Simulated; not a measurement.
# Monolayer AlClO: relaxation and tunnelling images

The task: relax monolayer AlClO and compute the vacuum tail of its states by energy, as an STM tip samples it.

Program: an electronic-structure code. Level of theory: DFT PBE+D3(BJ), scalar-relativistic, plane waves, PAW. These are calculated values, not measurements.

### 1 The system as given

It takes space group Pmmn (No. 59, orthorhombic). The conventional cell has a = 3.610 Å, b = 3.620 Å, c = 21.602 Å, α = 90.00°, β = 90.00°, γ = 90.00°. Around Cl (site symmetry mm2) lie 2 Al at 2.52 Å. Around Al (site symmetry mm2) lie 4 O at 1.81 to 2.06 Å and 2 Cl at 2.52 Å. O (site symmetry mm2) is surrounded by 4 Al at 1.81 to 2.06 Å.

Structure file:

```
CELL_PARAMETERS angstrom
3.61000 0.00000 0.00000
0.00000 3.62000 0.00000
0.00000 0.00000 21.60200
ATOMIC_POSITIONS crystal
Cl 0.00000 0.00000 0.39348
Al 0.50000 0.00000 0.47515
O 0.50000 0.50000 0.47870
O 0.00000 0.00000 0.52130
Al 0.00000 0.50000 0.52485
Cl 0.50000 0.50000 0.60652
```

Free-standing sheet.

### 2 Relaxing the sheet and its cell in the plane

File input.yaml:

```yaml
crystal:
  lattice:
    - [3.61, 0.0, 0.0]
    - [0.0, 3.62, 0.0]
    - [0.0, 0.0, 21.6020000006]
  atoms:
    - { symbol: Cl, position: [0.0, 0.0, 0.393482085] }
    - { symbol: Al, position: [0.5, 0.0, 0.4751458251] }
    - { symbol: O, position: [0.5, 0.5, 0.478696417] }
    - { symbol: O, position: [0.0, 0.0, 0.521303583] }
    - { symbol: Al, position: [0.0, 0.5, 0.5248541749] }
    - { symbol: Cl, position: [0.5, 0.5, 0.606517915] }
basis:
  ecutwfc: 420.0
  fft_grid_basis: typed
kpoints:
  mp_grid: { grid: [9, 9, 1] }
hamiltonian:
  xc: pbe
  dispersion: d3bj
  pseudopotentials: { kind: paw }
scf:
  occupations: { method: gaussian, width: 0.05 }
output:
  forces: true
  eigenvalues: true
  stress: true
efield:
  axis: 3
  dipole_correction: true
  ramp_width: 0.04
relax:
  adjacent_minimum: "off"
  f_tol: 0.02
  max_steps: 60
  cell: { fix: [c, alpha, beta], stress_tol: 0.05 }
```

Started as:

```
dft run input.yaml --threads 1 --pin off --max-ram 2211MiB --backend cpu --events-out ev --progress --plain --runs-dir out
```

Standard output:

```text
Warning: RAYON_NUM_THREADS=1 ignored (pool sized by the plan → 1); use --threads N
Engine: dft, aarch64-unknown-linux-gnu
Pseudopotentials: kind: paw
Pseudopotential: Cl, paw, valence charge 7, recommended cutoff 420 eV (normal), Cl.paw
Pseudopotential: Al, paw, valence charge 3, recommended cutoff 420 eV (normal), Al.paw
Pseudopotential: O, paw, valence charge 6, recommended cutoff 420 eV (normal), O.paw
Functional definition: PBE
  parameter kappa = 0.804
  parameter beta = 0.06672455060314922
  exchange = pbe_x(kappa = kappa, mu = beta*pi^2/3)
  correlation = pbe_c(beta = beta)
Crystal: 6 atoms, lattice volume = 282.299 Å³
Basis set: ecut = 420 eV, 5493 PW (Γ), exchange–correlation on 50×50×300 points (8 copies of the dense FFT grid, shifted against one another)
Bands: 22, of which v1, the nominal top of the filled ones, is band 16 counted from 1 (15 counted from 0)
Symmetry: 4 space group operations
k-points: 25 of 81
Non-local potential: Cl, projectors of the file, l = 0: 2, l = 1: 2, l = 2: 2
Non-local potential: Al, projectors of the file, l = 0: 2, l = 1: 2, l = 2: 1
Non-local potential: O, projectors of the file, l = 0: 2, l = 1: 2, l = 2: 1
PAW form: soft (Blöchl's): semilocal exchange-correlation on the pseudo side does not see the compensation charge
PAW one-centre angular grid: Cl, 110 points (default); XC on 64 Gauss nodes
PAW one-centre angular grid: Al, 110 points (default); XC on 64 Gauss nodes
PAW one-centre angular grid: O, 110 points (default); XC on 64 Gauss nodes
Initial density: superposition of atomic densities (neutral atoms: chi_scale 0, normalization atom), corrected by the library's trained network
Initial wavefunctions: pseudopotential atomic-orbital guess
Functional: x = pbe(κ = 0.804, μ = 0.2195149727645171), c = pbe(β = 0.06672455060314922)
SCF iter   1: F=—  HF=-4377.164290 eV  |F-HF|=—  |Δ(HF+E_count)|=         —  Δρ=1.11e-3  dr2=3.13e-3  ethr=1.77e-3  p=0.000 e·Å  D=5.96e-14 V/Å  ΔV_dip=-0.00 eV  dr2_dipole=1.29e-9  V_vac-E_F(+/−)=6.15/6.15 eV  ⟨swp⟩=9.8  Hψ=3898  notcnv=0
efield: sawtooth ramp at fractional position 0.9800 (placed from the atoms, in the widest stretch of the axis that holds none; the zero of the levels goes with the place), width 0.0400; the density the first Hamiltonian is built on has a dipole p = 0.000 e·Å; the dipole correction subtracts the counter field D = 5.96e-14 V/Å, which shifts the + side's vacuum level by -0.00 eV against the − side's; the planar-averaged density in the ramp window peaks in size at 7.2e-6 e/Å³
preconditioner: auto → Resta (q_TF=auto, 1.898 Å⁻¹)  ε∞=1.8  [insulator: Δε(μ)=3.711 eV  Ē_g=13.585 eV  σ=0.050 eV  W_gap=1.00  n_scr=32 (ndim 8)  ℏωp=12.5 eV  f_vac=0.649  D(μ)=0.00/eV (n_scr^D=0)  ε∞_Penn≈1.8  vacuum switching on, ρ_ref=1.3e-2 e/Å³]
SCF iter   2: F=—  HF=-4377.164347 eV  |F-HF|=—  |Δ(HF+E_count)|=   5.75e-5  Δρ=7.07e-4  dr2=9.44e-4  ethr=9.78e-6  p=-0.000 e·Å  D=-1.06e-5 V/Å  ΔV_dip=0.00 eV  dr2_dipole=1.93e-11  V_vac-E_F(+/−)=6.15/6.15 eV  ⟨swp⟩=3.4  Hψ=1469  notcnv=0  defer=38
SCF iter   3: F=—  HF=-4377.164744 eV  |F-HF|=—  |Δ(HF+E_count)|=   3.97e-4  Δρ=2.91e-4  dr2=2.31e-4  ethr=2.95e-6  p=-0.000 e·Å  D=-8.25e-6 V/Å  ΔV_dip=0.00 eV  dr2_dipole=2.23e-11  V_vac-E_F(+/−)=6.14/6.14 eV  ⟨swp⟩=2.0  Hψ=806  notcnv=0  defer=38
SCF iter   4: F=—  HF=-4377.164887 eV  |F-HF|=—  |Δ(HF+E_count)|=   1.42e-4  Δρ=7.04e-5  dr2=1.09e-5  ethr=7.23e-7  p=-0.000 e·Å  D=-5.94e-6 V/Å  ΔV_dip=0.00 eV  dr2_dipole=3.42e-11  V_vac-E_F(+/−)=6.14/6.14 eV  ⟨swp⟩=2.8  Hψ=926  notcnv=0  defer=38
SCF iter   5: F=—  HF=-4377.164726 eV  |F-HF|=—  |Δ(HF+E_count)|=   1.60e-4  Δρ=1.48e-5  dr2=3.50e-7  ethr=3.40e-8  p=-0.000 e·Å  D=-8.89e-6 V/Å  ΔV_dip=0.00 eV  dr2_dipole=2.60e-10  V_vac-E_F(+/−)=6.14/6.14 eV  ⟨swp⟩=2.8  Hψ=1064  notcnv=0  defer=38
SCF iter   6: F=—  HF=-4377.164727 eV  |F-HF|=—  |Δ(HF+E_count)|=   1.26e-6  Δρ=8.83e-6  dr2=1.94e-7  ethr=3.13e-10  p=0.000 e·Å  D=1.41e-6 V/Å  ΔV_dip=-0.00 eV  dr2_dipole=1.39e-10  V_vac-E_F(+/−)=6.14/6.14 eV  ⟨swp⟩=16.5  Hψ=3712  notcnv=0
iter 7 did not close the SCF: its close was put off until two iterations running show no level that it waits for move by more than its bar (scf_convergence_deferred on its scf_iter line)
SCF iter   7: F=-4377.164727 eV  HF=-4377.164727 eV  |F-HF|=3.21e-9  |Δ(HF+E_count)|=   4.53e-9  Δρ=2.89e-6  dr2=2.28e-8  ethr=3.13e-10  p=0.000 e·Å  D=4.60e-6 V/Å  ΔV_dip=-0.00 eV  dr2_dipole=4.37e-10  V_vac-E_F(+/−)=6.14/6.14 eV  ⟨swp⟩=5.0  Hψ=2537  notcnv=0
SCF iter   8: F=-4377.164727 eV  HF=-4377.164727 eV  |F-HF|=1.17e-9  |Δ(HF+E_count)|=   1.06e-8  Δρ=4.65e-7  dr2=4.52e-10  ethr=7.13e-11  p=-0.000 e·Å  D=-5.00e-7 V/Å  ΔV_dip=0.00 eV  dr2_dipole=4.23e-12  V_vac-E_F(+/−)=6.14/6.14 eV  ⟨swp⟩=4.4  Hψ=2210  notcnv=0
SCF 1 converged in 8 iterations: F = -4377.164727 eV  dr2 = 4.52e-10
relax step   1: F+E_penalty+E_count = -4377.16472739 eV  Δ(F+E_penalty+E_count) = +0.000e0 eV  max|allowed force component| = 2.807e0 eV/Å  Δτ_max = 0.0000 Å  P = -1.359 GPa  Ω = 282.299 Å³  fix = [c, alpha, beta]  reactions: c +0.167 GPa  (8 SCF iters, dr2 threshold 1.00e-7 eV, accepted)
[... from here on, the SCF cycles and remarks between the steps are left out ...]
relax step   2: F+E_penalty+E_count = -4378.17151664 eV  Δ(F+E_penalty+E_count) = -1.007e0 eV  max|allowed force component| = 2.235e0 eV/Å  Δτ_max = 0.1303 Å  P = -1.272 GPa  Ω = 268.757 Å³  energy of the carried Pulay correction = +7.806e-3 eV  fix = [c, alpha, beta]  reactions: c -0.281 GPa  (8 SCF iters, dr2 threshold 6.00e-7 eV, accepted)
relax step   3: F+E_penalty+E_count = -4378.64286242 eV  Δ(F+E_penalty+E_count) = -4.713e-1 eV  max|allowed force component| = 1.942e0 eV/Å  Δτ_max = 0.1990 Å  P = +0.916 GPa  Ω = 254.602 Å³  energy of the carried Pulay correction = +1.639e-2 eV  fix = [c, alpha, beta]  reactions: c +3.657 GPa  (9 SCF iters, dr2 threshold 6.00e-7 eV, accepted)
relax step   4: F+E_penalty+E_count = -4378.97832371 eV  Δ(F+E_penalty+E_count) = -3.355e-1 eV  max|allowed force component| = 3.662e-1 eV/Å  Δτ_max = 0.1984 Å  P = -0.771 GPa  Ω = 248.737 Å³  energy of the carried Pulay correction = +2.008e-2 eV  fix = [c, alpha, beta]  reactions: c -1.283 GPa  (9 SCF iters, dr2 threshold 6.00e-7 eV, accepted)
relax step   5: F+E_penalty+E_count = -4379.00543569 eV  Δ(F+E_penalty+E_count) = -2.711e-2 eV  max|allowed force component| = 9.668e-2 eV/Å  Δτ_max = 0.0344 Å  P = +0.061 GPa  Ω = 246.798 Å³  energy of the carried Pulay correction = +2.131e-2 eV  fix = [c, alpha, beta]  reactions: c -0.192 GPa  (6 SCF iters, dr2 threshold 6.00e-7 eV, accepted)
relax step   6: F+E_penalty+E_count = -4379.00975477 eV  Δ(F+E_penalty+E_count) = -4.319e-3 eV  max|allowed force component| = 4.349e-2 eV/Å  Δτ_max = 0.0118 Å  P = +0.086 GPa  Ω = 247.680 Å³  energy of the carried Pulay correction = +2.075e-2 eV  fix = [c, alpha, beta]  reactions: c +0.129 GPa  (6 SCF iters, dr2 threshold 6.00e-7 eV, accepted)
relax step   7: F+E_penalty+E_count = -4379.01005367 eV  Δ(F+E_penalty+E_count) = -2.989e-4 eV  max|allowed force component| = 3.476e-3 eV/Å  Δτ_max = 0.0026 Å  P = +0.016 GPa  Ω = 247.940 Å³  energy of the carried Pulay correction = +2.058e-2 eV  fix = [c, alpha, beta]  reactions: c +0.043 GPa  (5 SCF iters, dr2 threshold 1.18e-7 eV, accepted)
relax step   8: F+E_penalty+E_count = -4379.00325744 eV  Δ(F+E_penalty+E_count) = +6.796e-3 eV  max|allowed force component| = 3.026e-3 eV/Å  Δτ_max = 0.0000 Å  P = -0.040 GPa  Ω = 247.940 Å³  fix = [c, alpha, beta]  reactions: c +0.002 GPa  stress off target by 9.06e-2 GPa on what of the cell is left free  SCF on the basis re-selected at this cell (its energy is not comparable with the rows above)  (7 SCF iters)
relax step   9: F+E_penalty+E_count = -4379.00354529 eV  Δ(F+E_penalty+E_count) = -2.878e-4 eV  max|allowed force component| = 3.024e-3 eV/Å  Δτ_max = 0.0012 Å  P = -0.003 GPa  Ω = 247.632 Å³  energy of the carried Pulay correction = +2.008e-4 eV  fix = [c, alpha, beta]  reactions: c -0.006 GPa  (5 SCF iters, dr2 threshold 2.05e-8 eV, accepted)
relax step  10: F+E_penalty+E_count = -4379.00335703 eV  Δ(F+E_penalty+E_count) = +1.883e-4 eV  max|allowed force component| = 3.012e-3 eV/Å  Δτ_max = 0.0000 Å  P = -0.004 GPa  Ω = 247.632 Å³  fix = [c, alpha, beta]  reactions: c -0.006 GPa  stress off target by 5.02e-3 GPa on what of the cell is left free  SCF on the basis re-selected at this cell (its energy is not comparable with the rows above)  (5 SCF iters)
basis re-selected at this cell: Δ(F+E_penalty+E_count) = +1.883e-4 eV, ΔP = -0.001 GPa vs the last step (what re-selecting the basis moved, of the pressure what is left beyond the Pulay correction that the steps carried, after the strain that the cell walked since its last selection, with what the two solves' SCF thresholds leave and, on support functions, any second-order correction that the steps lacked; it is no measure of the basis error at this ecutwfc). This SCF's stress stands 5.02e-3 GPa from its target on what of the cell is left free (relax.cell.stress_tol is 5.00e-2 GPa) and its largest allowed force component is 3.01e-3 eV/Å (relax.f_tol is 2.00e-2 eV/Å): within both
SCF converged after 5 iterations
Free energy (F): -4379.003357 eV
Harris-Foulkes:  -4379.003357 eV  (|F-HF|=1.27e-11)
Internal energy: -4379.003357 eV  (E = F + TS)
E sigma→0 (E₀):  -4379.003357 eV
Fermi energy:    -0.713396 eV
Dipole field:    D = -0.000001 V/Å  (p = -0.000002 e·Å, saw-weighted, corrected)
Work function:   Φ+ = 4.9142 eV   Φ− = 4.9142 eV
Levels:          The Fermi level and band energies are counted from a zero that moves with the ramp; work functions are not
--- Per-component energies (eV) ---
  E_band       = -300.775719
  E_kinetic    = 733.305510
  E_local      = -16149.740137  (includes V_loc(G=0)·N_el)
  E_nonlocal   = 170.681446
  E_hartree    = 7757.347291
  E_xc         = -445.742375
  E_vxc        = -496.400162  (∫ρ·V_xc dr)
  E_paw        = -2570.132815  (= ΣΔE_a)
  E_vpaw       = -73.322435  (= ΣTr[D̂ρ^β])
  E_aug_tail   = 0.005175  (compensation charges beyond the density's cutoff)
  E_efield     = 0.000000  (sawtooth field / dipole correction)
  E_vefield    = 0.000000  (∫n·V_field dr)
  E_ewald      = 6126.328381
  E_disp       = -1.055834  (pairwise vdW)
  E_smearing   = -0.000000  (= −TS)
  E_closure    = -0.000000  (closes the sum)
  Σ components = -4379.003357   (vs F -4379.003357, Δ=0.00e0)
--- Forces (eV/Å), atoms counted from 1 ---
  atom   1  Cl    -0.00000000    -0.00000000    -0.00049344
  atom   2  Al     0.00000000     0.00000000     0.00301247
  atom   3  O      0.00000000     0.00000000     0.00204394
  atom   4  O     -0.00000000    -0.00000000    -0.00207629
  atom   5  Al    -0.00000000    -0.00000000    -0.00297796
  atom   6  Cl     0.00000000     0.00000000     0.00049146
  max |Σ_I F_I| component: 1.79e-7 eV/Å
--- Stress (GPa, compression-positive) ---
       -0.001081      -0.000000      -0.000000
       -0.000000      -0.005016      -0.000000
       -0.000000      -0.000000      -0.006132
  P = ⅓ Tr σ = -0.0041 GPa (-0.041 kbar)
--- Band table (eV; the first three rows and the last of 25) ---
  k-point 0: bands = ["-22.5953", "-20.0079", "-17.5330", "-17.3676", "-9.4329", "-8.5645", "-7.4567", "-6.4586", "-5.8762", "-5.6157", "-4.4747", "-4.4715", "-4.0933", "-4.0346", "-3.9145", "-3.9084", "2.2261", "3.1950", "3.7398", "3.9908", "4.5120", "4.7707"]
  k-point 1: bands = ["-22.5228", "-20.0846", "-17.5183", "-17.3540", "-9.5527", "-8.3091", "-7.3817", "-6.8288", "-5.9249", "-5.3493", "-4.6799", "-4.5467", "-4.2401", "-4.0832", "-3.9479", "-3.9015", "2.4742", "3.3147", "3.9371", "4.0880", "4.7103", "4.7787"]
  k-point 2: bands = ["-22.3116", "-20.3110", "-17.4732", "-17.3219", "-9.6613", "-7.8078", "-7.5230", "-7.1607", "-5.8867", "-5.2621", "-5.0967", "-4.8185", "-4.5631", "-4.1262", "-3.9760", "-3.8859", "3.0762", "3.6166", "4.2040", "4.4221", "4.7267", "5.1466"]
  k-point 24: bands = ["-21.0280", "-20.9402", "-16.6277", "-16.6218", "-10.4148", "-10.3200", "-7.4428", "-7.3452", "-6.9553", "-6.9371", "-5.2376", "-5.2007", "-4.6979", "-4.6950", "-4.4357", "-4.3824", "3.6527", "3.6898", "4.2028", "4.2481", "6.6684", "6.6806"]
--- Relaxed structure (8 steps of the walk, 8 accepted, 2 SCFs on fresh bases) ---
  F+E_penalty+E_count = -4379.00335703 eV   max|allowed force component| = 3.012e-3 eV/Å   (the final SCF, on the basis selected at the relaxed cell)
  cell:  # Å, volume = 247.6323 Å³
    - [3.1520458713024544, 4.249094895225724e-84, 5.200016063715443e-97]
    - [4.260865241195878e-84, 3.6368121645389317, 2.283096450963405e-81]
    - [3.1116550418698344e-96, 1.3624157330132965e-80, 21.6020000006]
  atoms:
    - { symbol: Cl, position: [0.0, -3.2555380426725263e-18, 0.3836542660028744] }
    - { symbol: Al, position: [0.5, -4.509712927480822e-18, 0.46153190267017774] }
    - { symbol: O, position: [0.5, 0.5, 0.4818987174171864] }
    - { symbol: O, position: [0.0, -1.0607687065185347e-18, 0.5181013341831128] }
    - { symbol: Al, position: [3.539523834585342e-101, 0.5, 0.5384680578861927] }
    - { symbol: Cl, position: [0.5, 0.5, 0.6163457218404559] }
```

Wall time 5.9 min (1 thread of Arm Neoverse N1, shared host); peak memory 0.48 GiB.

Relaxation path:

```
step  energy from step 1 (eV/cell)  largest force component (eV/Å)
   1                        0.0000                          2.8075
   2                       -1.0068                          2.2351
   3                       -1.4781                          1.9417
   4                       -1.8136                          0.3662
   5                       -1.8407                          0.0967
   6                       -1.8450                          0.0435
   7                       -1.8453                          0.0035
   8                       -1.8385                          0.0030
   9                       -1.8388                          0.0030
  10                       -1.8386                          0.0030
```

Step 1 is the start. Steps 8, 10 each repeat the geometry before them on a plane-wave basis chosen anew, so the energy can jump there without any move.


|  | before | after | change |
| --- | --- | --- | --- |
| a (Å) | 3.610 | 3.152 | -12.7 % |
| b (Å) | 3.620 | 3.637 | +0.5 % |
| γ (°) | 90.00 | 90.00 | +0.0 % |
| thickness between outer atoms (Å) | 4.602 | 5.027 | +9.2 % |

The cell repeats along c, and a dipole correction in the vacuum removes the field between the copies.

From the log: gap on the mesh 5.88 eV.

### 3 The cell for the images

Clean surface before relaxation. Its planes from the bottom up:

```csv
plane,atoms per cell,height over the lowest (Å)
1,Cl,0.00
2,Al,1.68
3,O,2.12
4,O,2.90
5,Al,3.34
6,Cl,5.03
```

(Part 1 of 2 ends here.)
